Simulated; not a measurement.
**CaNi2 (Fd-3m): further runs on one cell**

Aim: for CaNi2 (Fd-3m) in the cell below, make these runs: field gradients and densities at the nuclei; the cell as listed in the source.

Computed with an electronic-structure code (DFT PBE, scalar-relativistic, plane waves, PAW, unless a step's input says otherwise).

## Step 1: The starting structure

It takes space group Fd-3m (No. 227, cubic). Conventional cell: a = 7.197 Å, b = 7.197 Å, c = 7.197 Å, α = 90.00°, β = 90.00°, γ = 90.00°. Ca (site symmetry -43m) has 12 Ni at 2.98 Å and 4 Ca at 3.12 Å as nearest neighbours. Around Ni (site symmetry -3m) lie 6 Ni at 2.54 Å.

As a file:

```
Ca Ni
1.0
     0.00000    3.59832    3.59832
     3.59832    0.00000    3.59832
     3.59832    3.59832    0.00000
Ca Ni
2 4
Direct
  0.00000 0.00000 0.00000
  0.25000 0.25000 0.25000
  0.62500 0.62500 0.62500
  0.12500 0.62500 0.62500
  0.62500 0.12500 0.62500
  0.62500 0.62500 0.12500
```

This cell comes from an earlier session at PBE: 15.530 Å³/atom at -0.01 GPa, on a 10×10×10 mesh.

## Step 2: Field gradients and densities at the nuclei

input.yaml

```yaml
crystal:
  lattice:
    - [0.0, 3.5983204659, 3.5983204659]
    - [3.5983204659, 0.0, 3.5983204659]
    - [3.5983204659, 3.5983204659, 0.0]
  atoms:
    - { symbol: Ca, position: [0.0, 0.0, 0.0] }
    - { symbol: Ca, position: [0.25, 0.25, 0.25] }
    - { symbol: Ni, position: [0.625, 0.625, 0.625] }
    - { symbol: Ni, position: [0.125, 0.625, 0.625] }
    - { symbol: Ni, position: [0.625, 0.125, 0.625] }
    - { symbol: Ni, position: [0.625, 0.625, 0.125] }
basis:
  ecutwfc: 420
  ecutrho_ratio: 4
kpoints:
  mp_grid: { grid: [10, 10, 10] }
hamiltonian:
  xc: pbe
scf:
  occupations: { method: gaussian, width: 0.05 }
output:
  forces: true
  stress: true
  eigenvalues: true
  efg:
    contact_densities: true
    quadrupole_moments_barn: { Ca: -0.0408, Ni: 0.162 }
```

Started as:

```sh
dft run input.yaml --threads 4 --pin off --max-ram 10240MiB --backend cpu --events-out ev --progress --plain --runs-dir out
```

What it wrote:

```text
Warning: RAYON_NUM_THREADS=4 ignored (pool sized by the plan → 4); use --threads N
Engine: dft, x86_64-unknown-linux-gnu
Pseudopotentials: kind: paw
Pseudopotential: Ca, paw, valence charge 10, recommended cutoff 420 eV (normal), Ca.paw
Pseudopotential: Ni, paw, valence charge 18, recommended cutoff 420 eV (normal), Ni.paw
Functional definition: PBE
  parameter kappa = 0.804
  parameter beta = 0.06672455060314922
  exchange = pbe_x(kappa = kappa, mu = beta*pi^2/3)
  correlation = pbe_c(beta = beta)
Crystal: 6 atoms, lattice volume = 93.181 Å³
Basis set: ecut = 420 eV, 1837 PW (Γ), exchange–correlation on 72×72×72 points (8 copies of the dense FFT grid, shifted against one another)
Bands: 56, of which v1, the nominal top of the filled ones, is band 46 counted from 1 (45 counted from 0)
Symmetry: 48 space group operations
Space group: Fd-3m (ITA 227), of the structure as read, at distance tolerance 4.5e-5 Å
k-points: 47 of 1000
Non-local potential: Ca, projectors of the file, l = 0: 3, l = 1: 2, l = 2: 2
Non-local potential: Ni, projectors of the file, l = 0: 3, l = 1: 2, l = 2: 3, l = 3: 1
PAW form: soft (Blöchl's): semilocal exchange-correlation on the pseudo side does not see the compensation charge
PAW one-centre angular grid: Ca, 110 points (default); XC on 64 Gauss nodes
PAW one-centre angular grid: Ni, 590 points (default); XC on 64 Gauss nodes
Initial density: superposition of atomic densities (neutral atoms: chi_scale 0, normalization atom), corrected by the library's trained network
Initial wavefunctions: pseudopotential atomic-orbital guess
Functional: x = pbe(κ = 0.804, μ = 0.2195149727645171), c = pbe(β = 0.06672455060314922)
SCF iter   1: F=—  HF=-26993.751257 eV  |F-HF|=—  |Δ(HF+E_count)|=         —  Δρ=6.34e-3  dr2=1.30e-2  ethr=1.77e-3  ⟨swp⟩=7.9  Hψ=11031  notcnv=0  defer=36
preconditioner: auto → Kerker (q_TF=auto, 2.722 Å⁻¹)  [metal: Δε(μ)=0.039 eV  Ē_g=8.728 eV  σ=0.050 eV  W_gap=0.37  n_scr=26 (ndim 8)  ℏωp=28.8 eV  f_vac=0.000  D(μ)=7.07/eV (n_scr^D=64)]
SCF iter   2: F=—  HF=-26993.752994 eV  |F-HF|=—  |Δ(HF+E_count)|=   1.74e-3  Δρ=3.80e-3  dr2=5.56e-3  ethr=1.41e-5  ⟨swp⟩=2.0  Hψ=4399  notcnv=0  defer=76
SCF iter   3: F=—  HF=-26993.752370 eV  |F-HF|=—  |Δ(HF+E_count)|=   6.24e-4  Δρ=1.27e-3  dr2=3.44e-4  ethr=6.04e-6  ⟨swp⟩=1.2  Hψ=2541  notcnv=0  defer=76
SCF iter   4: F=—  HF=-26993.752323 eV  |F-HF|=—  |Δ(HF+E_count)|=   4.74e-5  Δρ=1.76e-4  dr2=1.42e-5  ethr=3.74e-7  ⟨swp⟩=1.3  Hψ=2594  notcnv=0  defer=76
SCF iter   5: F=—  HF=-26993.752339 eV  |F-HF|=—  |Δ(HF+E_count)|=   1.58e-5  Δρ=8.81e-5  dr2=4.72e-6  ethr=1.54e-8  ⟨swp⟩=1.8  Hψ=3466  notcnv=0  defer=76
SCF iter   6: F=—  HF=-26993.752339 eV  |F-HF|=—  |Δ(HF+E_count)|=   5.11e-8  Δρ=2.48e-5  dr2=5.78e-7  ethr=5.13e-9  ⟨swp⟩=1.0  Hψ=2519  notcnv=0  defer=76
SCF iter   7: F=-26993.752339 eV  HF=-26993.752339 eV  |F-HF|=6.03e-8  |Δ(HF+E_count)|=   3.51e-8  Δρ=7.74e-6  dr2=7.63e-8  ethr=1.09e-10  ⟨swp⟩=9.0  Hψ=10934  notcnv=0
SCF 1 converged in 7 iterations: F = -26993.752339 eV  dr2 = 7.63e-8
SCF converged after 7 iterations
Free energy (F): -26993.752339 eV
Harris-Foulkes:  -26993.752339 eV  (|F-HF|=6.03e-8)
Internal energy: -26993.743570 eV  (E = F + TS)
E sigma→0 (E₀):  -26993.747954 eV
Entropy (-TS):   -0.008769 eV (-1.462 meV/atom)
Fermi energy:    13.135560 eV
--- Per-component energies (eV) ---
  E_band       = -1626.586829
  E_kinetic    = 1696.144383
  E_local      = -18663.381151  (includes V_loc(G=0)·N_el)
  E_nonlocal   = 2677.948141
  E_hartree    = 7846.353818
  E_xc         = -614.172115
  E_vxc        = -780.301844  (∫ρ·V_xc dr)
  E_paw        = -8245.732313  (= ΣΔE_a)
  E_vpaw       = -2249.670679  (= ΣTr[D̂ρ^β])
  E_aug_tail   = 0.002014  (compensation charges beyond the density's cutoff)
  E_ewald      = -11690.906347
  E_smearing   = -0.008769  (= −TS)
  E_closure    = 0.000000  (closes the sum)
  Σ components = -26993.752339   (vs F -26993.752339, Δ=0.00e0)
--- Forces (eV/Å), atoms counted from 1 ---
  atom   1  Ca     0.00000000    -0.00000000    -0.00000000
  atom   2  Ca     0.00000000     0.00000000    -0.00000000
  atom   3  Ni     0.00000000    -0.00000000    -0.00000000
  atom   4  Ni     0.00000000    -0.00000000     0.00000000
  atom   5  Ni     0.00000000    -0.00000000    -0.00000000
  atom   6  Ni     0.00000000    -0.00000000    -0.00000000
  max |Σ_I F_I| component: 9.25e-18 eV/Å
--- Stress (GPa, compression-positive) ---
       -0.012216      -0.000000       0.000000
       -0.000000      -0.012216       0.000000
       -0.000000      -0.000000      -0.012216
  P = ⅓ Tr σ = -0.0122 GPa (-0.122 kbar)
--- PAW observables at the nuclei: V_zz in 10²¹ V/m², potentials from the cell's mean, atoms counted from 1 ---
  atom   1  Ca V_zz =    +0.000000   η = 0.0000   by run symmetry: forbidden   C_q = -0.0000 MHz
            electrostatic potential = -2219.698575 V   contact ρ = 41258.483832 e/Å³
  atom   2  Ca V_zz =    -0.000000   η = 0.0000   by run symmetry: forbidden   C_q = +0.0000 MHz
            electrostatic potential = -2219.698575 V   contact ρ = 41258.483832 e/Å³
  atom   3  Ni V_zz =    -1.281673   η = 0.0000   by run symmetry: allowed   C_q = -5.0205 MHz
            electrostatic potential = -3571.472388 V   contact ρ = 130410.898662 e/Å³
  atom   4  Ni V_zz =    -1.281673   η = 0.0000   by run symmetry: allowed   C_q = -5.0205 MHz
            electrostatic potential = -3571.472388 V   contact ρ = 130410.898662 e/Å³
  atom   5  Ni V_zz =    -1.281673   η = 0.0000   by run symmetry: allowed   C_q = -5.0205 MHz
            electrostatic potential = -3571.472388 V   contact ρ = 130410.898662 e/Å³
  atom   6  Ni V_zz =    -1.281673   η = 0.0000   by run symmetry: allowed   C_q = -5.0205 MHz
            electrostatic potential = -3571.472388 V   contact ρ = 130410.898662 e/Å³
--- Band table (eV; the first three rows and the last of 47) ---
  k-point 0: bands = ["-89.6172", "-89.6005", "-89.6005", "-89.6005", "-50.1895", "-50.0781", "-50.0781", "-50.0781", "-49.9806", "-49.9806", "-49.9606", "-49.9606", "-49.9606", "-49.9310", "-49.9310", "-49.9310", "-27.2031", "-27.0495", "-8.3988", "-8.3988", "-8.3988", "-8.0820", "-8.0820", "-8.0820", "6.2566", "9.8151", "10.1422", "10.1422", "10.1422", "10.9456", "10.9456", "10.9456", "10.9710", "10.9710", "12.3560", "12.3560", "12.3560", "12.4032", "12.4032", "12.4032", "12.4453", "12.4453", "13.2642", "13.2642", "13.2642", "13.6547", "13.6547", "13.7257", "13.7257", "13.7257", "13.9774", "15.8140", "15.8140", "15.8140", "19.2019", "19.2019"]
  k-point 1: bands = ["-89.6169", "-89.6008", "-89.6005", "-89.6005", "-50.1872", "-50.0792", "-50.0776", "-50.0776", "-49.9801", "-49.9801", "-49.9618", "-49.9606", "-49.9606", "-49.9321", "-49.9321", "-49.9310", "-27.2003", "-27.0523", "-8.4031", "-8.4031", "-8.3996", "-8.0833", "-8.0776", "-8.0776", "6.3551", "9.8443", "10.1476", "10.1587", "10.1587", "10.9100", "10.9632", "10.9632", "10.9882", "10.9882", "12.2733", "12.3166", "12.3166", "12.3430", "12.3430", "12.4001", "12.4284", "12.4284", "13.0207", "13.0207", "13.2642", "13.4144", "13.7975", "13.7975", "13.8340", "13.9636", "13.9636", "15.8079", "15.8079", "16.1510", "19.1581", "19.1581"]
  k-point 2: bands = ["-89.6160", "-89.6017", "-89.6005", "-89.6005", "-50.1809", "-50.0824", "-50.0762", "-50.0762", "-49.9786", "-49.9786", "-49.9650", "-49.9605", "-49.9605", "-49.9350", "-49.9350", "-49.9310", "-27.1923", "-27.0602", "-8.4138", "-8.4138", "-8.4031", "-8.0850", "-8.0667", "-8.0667", "6.6417", "9.8901", "10.1798", "10.2048", "10.2048", "10.8075", "10.9979", "10.9979", "11.0584", "11.0584", "12.0500", "12.1596", "12.1596", "12.1926", "12.1926", "12.3923", "12.4166", "12.4166", "12.5942", "12.7369", "12.7369", "13.2641", "13.8450", "14.0991", "14.0991", "14.3065", "14.3065", "15.7871", "15.7871", "16.6622", "19.0432", "19.0432"]
  k-point 46: bands = ["-89.6089", "-89.6089", "-89.6005", "-89.6005", "-50.1289", "-50.1289", "-50.0671", "-50.0671", "-49.9762", "-49.9762", "-49.9646", "-49.9646", "-49.9518", "-49.9518", "-49.9417", "-49.9417", "-27.1262", "-27.1262", "-8.4886", "-8.4886", "-8.2460", "-8.2460", "-7.9983", "-7.9983", "8.8949", "8.8949", "10.4286", "10.4286", "10.8974", "10.8974", "10.9633", "10.9633", "11.0546", "11.0546", "11.3897", "11.3897", "11.5746", "11.5746", "11.7767", "11.7767", "12.0834", "12.0834", "12.2470", "12.2470", "12.6328", "12.6328", "13.3406", "13.3406", "15.4620", "15.4620", "15.9417", "15.9417", "16.9061", "16.9061", "18.1027", "18.1027"]
```

Run time: 2.6 s. Hardware: 4 threads of Intel Xeon Platinum 8488C (Sapphire Rapids), shared host; peak memory 0.61 GiB.

Read off: volume 15.530 Å³/atom, pressure -0.01 GPa, a metal on this mesh.

```tsv
site	Vzz (10²¹ V/m²)	η	isotope	CQ (MHz)
Ca1	0.000	0.00	43Ca	0.00
Ca2	0.000	0.00	43Ca	0.00
Ni3	-1.282	0.00	61Ni	-5.02
Ni4	-1.282	0.00	61Ni	-5.02
Ni5	-1.282	0.00	61Ni	-5.02
Ni6	-1.282	0.00	61Ni	-5.02
```

## Step 3: The cell as listed in the source

Edit input.yaml of step 2 so:

```diff
@@ -2,5 +2,5 @@
   lattice:
-    - [0.0, 3.5983204659, 3.5983204659]
-    - [3.5983204659, 0.0, 3.5983204659]
-    - [3.5983204659, 3.5983204659, 0.0]
+    - [0.0, 3.5626648874, 3.5626648874]
+    - [3.5626648874, 0.0, 3.5626648874]
+    - [3.5626648874, 3.5626648874, 0.0]
   atoms:
@@ -25,2 +25,3 @@
   eigenvalues: true
+  populations: true
   efg:
```

Started as:

```sh
dft run input.yaml --threads 4 --pin off --max-ram 10240MiB --backend cpu --events-out ev --progress --plain --runs-dir out
```

What it wrote:

```text
Warning: RAYON_NUM_THREADS=4 ignored (pool sized by the plan → 4); use --threads N
[... 9 set-up lines as earlier in the session ...]
Crystal: 6 atoms, lattice volume = 90.439 Å³
Basis set: ecut = 420 eV, 1807 PW (Γ), exchange–correlation on 72×72×72 points (8 copies of the dense FFT grid, shifted against one another)
Bands: 56, of which v1, the nominal top of the filled ones, is band 46 counted from 1 (45 counted from 0)
[... 2 set-up lines as earlier in the session ...]
k-points: 47 of 1000
[... 8 set-up lines as earlier in the session ...]
SCF iter   1: F=—  HF=-26993.727138 eV  |F-HF|=—  |Δ(HF+E_count)|=         —  Δρ=6.75e-3  dr2=1.48e-2  ethr=1.77e-3  ⟨swp⟩=7.8  Hψ=10959  notcnv=0  defer=29
preconditioner: auto → Kerker (q_TF=auto, 2.736 Å⁻¹)  [metal: Δε(μ)=0.036 eV  Ē_g=8.816 eV  σ=0.050 eV  W_gap=0.35  n_scr=26 (ndim 8)  ℏωp=29.2 eV  f_vac=0.000  D(μ)=6.77/eV (n_scr^D=64)]
SCF iter   2: F=—  HF=-26993.728754 eV  |F-HF|=—  |Δ(HF+E_count)|=   1.62e-3  Δρ=3.89e-3  dr2=5.31e-3  ethr=1.61e-5  ⟨swp⟩=2.0  Hψ=3890  notcnv=0  defer=76
SCF iter   3: F=—  HF=-26993.728121 eV  |F-HF|=—  |Δ(HF+E_count)|=   6.33e-4  Δρ=1.32e-3  dr2=3.14e-4  ethr=5.78e-6  ⟨swp⟩=1.4  Hψ=2592  notcnv=0  defer=76
SCF iter   4: F=—  HF=-26993.728073 eV  |F-HF|=—  |Δ(HF+E_count)|=   4.76e-5  Δρ=2.31e-4  dr2=2.89e-5  ethr=3.41e-7  ⟨swp⟩=1.7  Hψ=2889  notcnv=0  defer=76
SCF iter   5: F=—  HF=-26993.728078 eV  |F-HF|=—  |Δ(HF+E_count)|=   4.66e-6  Δρ=1.11e-4  dr2=8.68e-6  ethr=3.14e-8  ⟨swp⟩=1.1  Hψ=2525  notcnv=0  defer=76
SCF iter   6: F=—  HF=-26993.728078 eV  |F-HF|=—  |Δ(HF+E_count)|=   2.77e-7  Δρ=3.36e-5  dr2=1.15e-6  ethr=9.44e-9  ⟨swp⟩=1.0  Hψ=2520  notcnv=0  defer=76
SCF iter   7: F=—  HF=-26993.728078 eV  |F-HF|=—  |Δ(HF+E_count)|=   9.02e-8  Δρ=9.84e-6  dr2=1.43e-7  ethr=1.25e-9  ⟨swp⟩=1.2  Hψ=2611  notcnv=0  defer=76
SCF iter   8: F=-26993.728077 eV  HF=-26993.728077 eV  |F-HF|=3.31e-9  |Δ(HF+E_count)|=   1.85e-8  Δρ=2.49e-6  dr2=3.34e-9  ethr=1.09e-10  ⟨swp⟩=8.9  Hψ=10179  notcnv=0
SCF 1 converged in 8 iterations: F = -26993.728077 eV  dr2 = 3.34e-9
SCF converged after 8 iterations
Free energy (F): -26993.728077 eV
Harris-Foulkes:  -26993.728077 eV  (|F-HF|=3.31e-9)
Internal energy: -26993.719722 eV  (E = F + TS)
E sigma→0 (E₀):  -26993.723900 eV
Entropy (-TS):   -0.008356 eV (-1.393 meV/atom)
Fermi energy:    13.631762 eV
--- Per-component energies (eV) ---
  E_band       = -1584.798766
  E_kinetic    = 1699.171270
  E_local      = -18472.052162  (includes V_loc(G=0)·N_el)
  E_nonlocal   = 2676.714798
  E_hartree    = 7770.634294
  E_xc         = -615.596452
  E_vxc        = -782.244792  (∫ρ·V_xc dr)
  E_paw        = -8244.682964  (= ΣΔE_a)
  E_vpaw       = -2247.665458  (= ΣTr[D̂ρ^β])
  E_aug_tail   = 0.001836  (compensation charges beyond the density's cutoff)
  E_ewald      = -11807.910343
  E_smearing   = -0.008356  (= −TS)
  E_closure    = 0.000000  (closes the sum)
  Σ components = -26993.728077   (vs F -26993.728077, Δ=0.00e0)
--- Forces (eV/Å), atoms counted from 1 ---
  atom   1  Ca    -0.00000000     0.00000000    -0.00000000
  atom   2  Ca    -0.00000000     0.00000000     0.00000000
  atom   3  Ni     0.00000000    -0.00000000     0.00000000
  atom   4  Ni     0.00000000    -0.00000000     0.00000000
  atom   5  Ni     0.00000000    -0.00000000    -0.00000000
  atom   6  Ni     0.00000000     0.00000000    -0.00000000
  max |Σ_I F_I| component: 1.10e-17 eV/Å
--- Stress (GPa, compression-positive) ---
        2.926016      -0.000000       0.000000
       -0.000000       2.926016       0.000000
       -0.000000       0.000000       2.926016
  P = ⅓ Tr σ = 2.9260 GPa (29.260 kbar)
--- PAW observables at the nuclei: V_zz in 10²¹ V/m², potentials from the cell's mean, atoms counted from 1 ---
  atom   1  Ca V_zz =    -0.000000   η = 0.0000   by run symmetry: forbidden   C_q = +0.0000 MHz
            electrostatic potential = -2220.290895 V   contact ρ = 41258.674573 e/Å³
  atom   2  Ca V_zz =    -0.000000   η = 0.0000   by run symmetry: forbidden   C_q = +0.0000 MHz
            electrostatic potential = -2220.290895 V   contact ρ = 41258.674573 e/Å³
  atom   3  Ni V_zz =    -1.622858   η = 0.0000   by run symmetry: allowed   C_q = -6.3570 MHz
            electrostatic potential = -3571.947242 V   contact ρ = 130412.023994 e/Å³
  atom   4  Ni V_zz =    -1.622858   η = 0.0000   by run symmetry: allowed   C_q = -6.3570 MHz
            electrostatic potential = -3571.947242 V   contact ρ = 130412.023994 e/Å³
  atom   5  Ni V_zz =    -1.622858   η = 0.0000   by run symmetry: allowed   C_q = -6.3570 MHz
            electrostatic potential = -3571.947242 V   contact ρ = 130412.023994 e/Å³
  atom   6  Ni V_zz =    -1.622858   η = 0.0000   by run symmetry: allowed   C_q = -6.3570 MHz
            electrostatic potential = -3571.947242 V   contact ρ = 130412.023994 e/Å³
--- Band table (eV; the first three rows and the last of 47) ---
  k-point 0: bands = ["-89.1737", "-89.1546", "-89.1546", "-89.1546", "-49.7551", "-49.6328", "-49.6328", "-49.6328", "-49.5385", "-49.5385", "-49.5139", "-49.5139", "-49.5139", "-49.4830", "-49.4830", "-49.4830", "-26.6546", "-26.4826", "-7.8685", "-7.8685", "-7.8685", "-7.5241", "-7.5241", "-7.5241", "6.6208", "10.1778", "10.5140", "10.5140", "10.5140", "11.3582", "11.3582", "11.3582", "11.3680", "11.3680", "12.8170", "12.8170", "12.8170", "12.8633", "12.8633", "12.8633", "12.9075", "12.9075", "13.7660", "13.7660", "13.7660", "14.0956", "14.0956", "14.2112", "14.2112", "14.2112", "14.4614", "16.3639", "16.3639", "16.3639", "19.8083", "19.8083"]
  k-point 1: bands = ["-89.1734", "-89.1549", "-89.1546", "-89.1546", "-49.7526", "-49.6339", "-49.6322", "-49.6322", "-49.5379", "-49.5379", "-49.5155", "-49.5140", "-49.5140", "-49.4842", "-49.4842", "-49.4830", "-26.6514", "-26.4858", "-7.8732", "-7.8732", "-7.8694", "-7.5255", "-7.5193", "-7.5193", "6.7220", "10.2088", "10.5214", "10.5315", "10.5315", "11.3213", "11.3718", "11.3718", "11.3895", "11.3895", "12.7311", "12.7735", "12.7735", "12.8012", "12.8012", "12.8601", "12.8900", "12.8900", "13.5037", "13.5037", "13.7660", "13.8994", "14.2563", "14.2563", "14.3175", "14.4594", "14.4594", "16.3550", "16.3550", "16.7021", "19.7626", "19.7626"]
  k-point 2: bands = ["-89.1724", "-89.1559", "-89.1546", "-89.1546", "-49.7455", "-49.6370", "-49.6304", "-49.6304", "-49.5363", "-49.5363", "-49.5195", "-49.5142", "-49.5142", "-49.4875", "-49.4875", "-49.4830", "-26.6425", "-26.4947", "-7.8849", "-7.8849", "-7.8737", "-7.5272", "-7.5072", "-7.5072", "7.0158", "10.2616", "10.5590", "10.5806", "10.5806", "11.2157", "11.4014", "11.4014", "11.4662", "11.4662", "12.4994", "12.6091", "12.6091", "12.6436", "12.6436", "12.8518", "12.8780", "12.8780", "13.0657", "13.2097", "13.2097", "13.7659", "14.3316", "14.5769", "14.5769", "14.8160", "14.8160", "16.3267", "16.3267", "17.2238", "19.6435", "19.6435"]
  k-point 46: bands = ["-89.1641", "-89.1641", "-89.1546", "-89.1546", "-49.6876", "-49.6876", "-49.6188", "-49.6188", "-49.5335", "-49.5335", "-49.5206", "-49.5206", "-49.5060", "-49.5060", "-49.4948", "-49.4948", "-26.5685", "-26.5685", "-7.9677", "-7.9677", "-7.7025", "-7.7025", "-7.4316", "-7.4316", "9.2947", "9.2947", "10.8520", "10.8520", "11.2956", "11.2956", "11.3686", "11.3686", "11.4665", "11.4665", "11.8055", "11.8055", "12.0055", "12.0055", "12.2063", "12.2063", "12.5315", "12.5315", "12.7019", "12.7019", "13.1047", "13.1047", "13.8528", "13.8528", "15.9999", "15.9999", "16.4822", "16.4822", "17.4528", "17.4528", "18.6799", "18.6799"]
--- Löwdin populations: 6 sites ---
  site symbol       q [e]
     0     Ca      8.7355
     1     Ca      8.7355
     2     Ni     18.1719
     3     Ni     18.1719
     4     Ni     18.1719
     5     Ni     18.1719
  spilling = 0.020018 (of n_electrons = 92.000000)
```

Wall time 3.1 s (4 threads of Intel Xeon Platinum 8488C (Sapphire Rapids), shared host); peak memory 0.65 GiB.

Result: volume 15.073 Å³/atom, pressure 2.93 GPa, metallic.

```tsv
site	Vzz (10²¹ V/m²)	η	isotope	CQ (MHz)
Ca1	0.000	0.00	43Ca	0.00
Ca2	0.000	0.00	43Ca	0.00
Ni3	-1.623	0.00	61Ni	-6.36
Ni4	-1.623	0.00	61Ni	-6.36
Ni5	-1.623	0.00	61Ni	-6.36
Ni6	-1.623	0.00	61Ni	-6.36
```

## Step 4: Outcome

```
                            quantity                     value
              largest field gradient  -1.28 × 10²¹ V/m² at Ni3
largest field gradient (listed cell)  -1.62 × 10²¹ V/m² at Ni3
         pressure at the listed cell                   2.9 GPa
```

At the listed cell this level shows 2.9 GPa: it wants a larger volume, 15.53 against 15.07 Å³/atom. Spin polarisation wasn't allowed in this run.
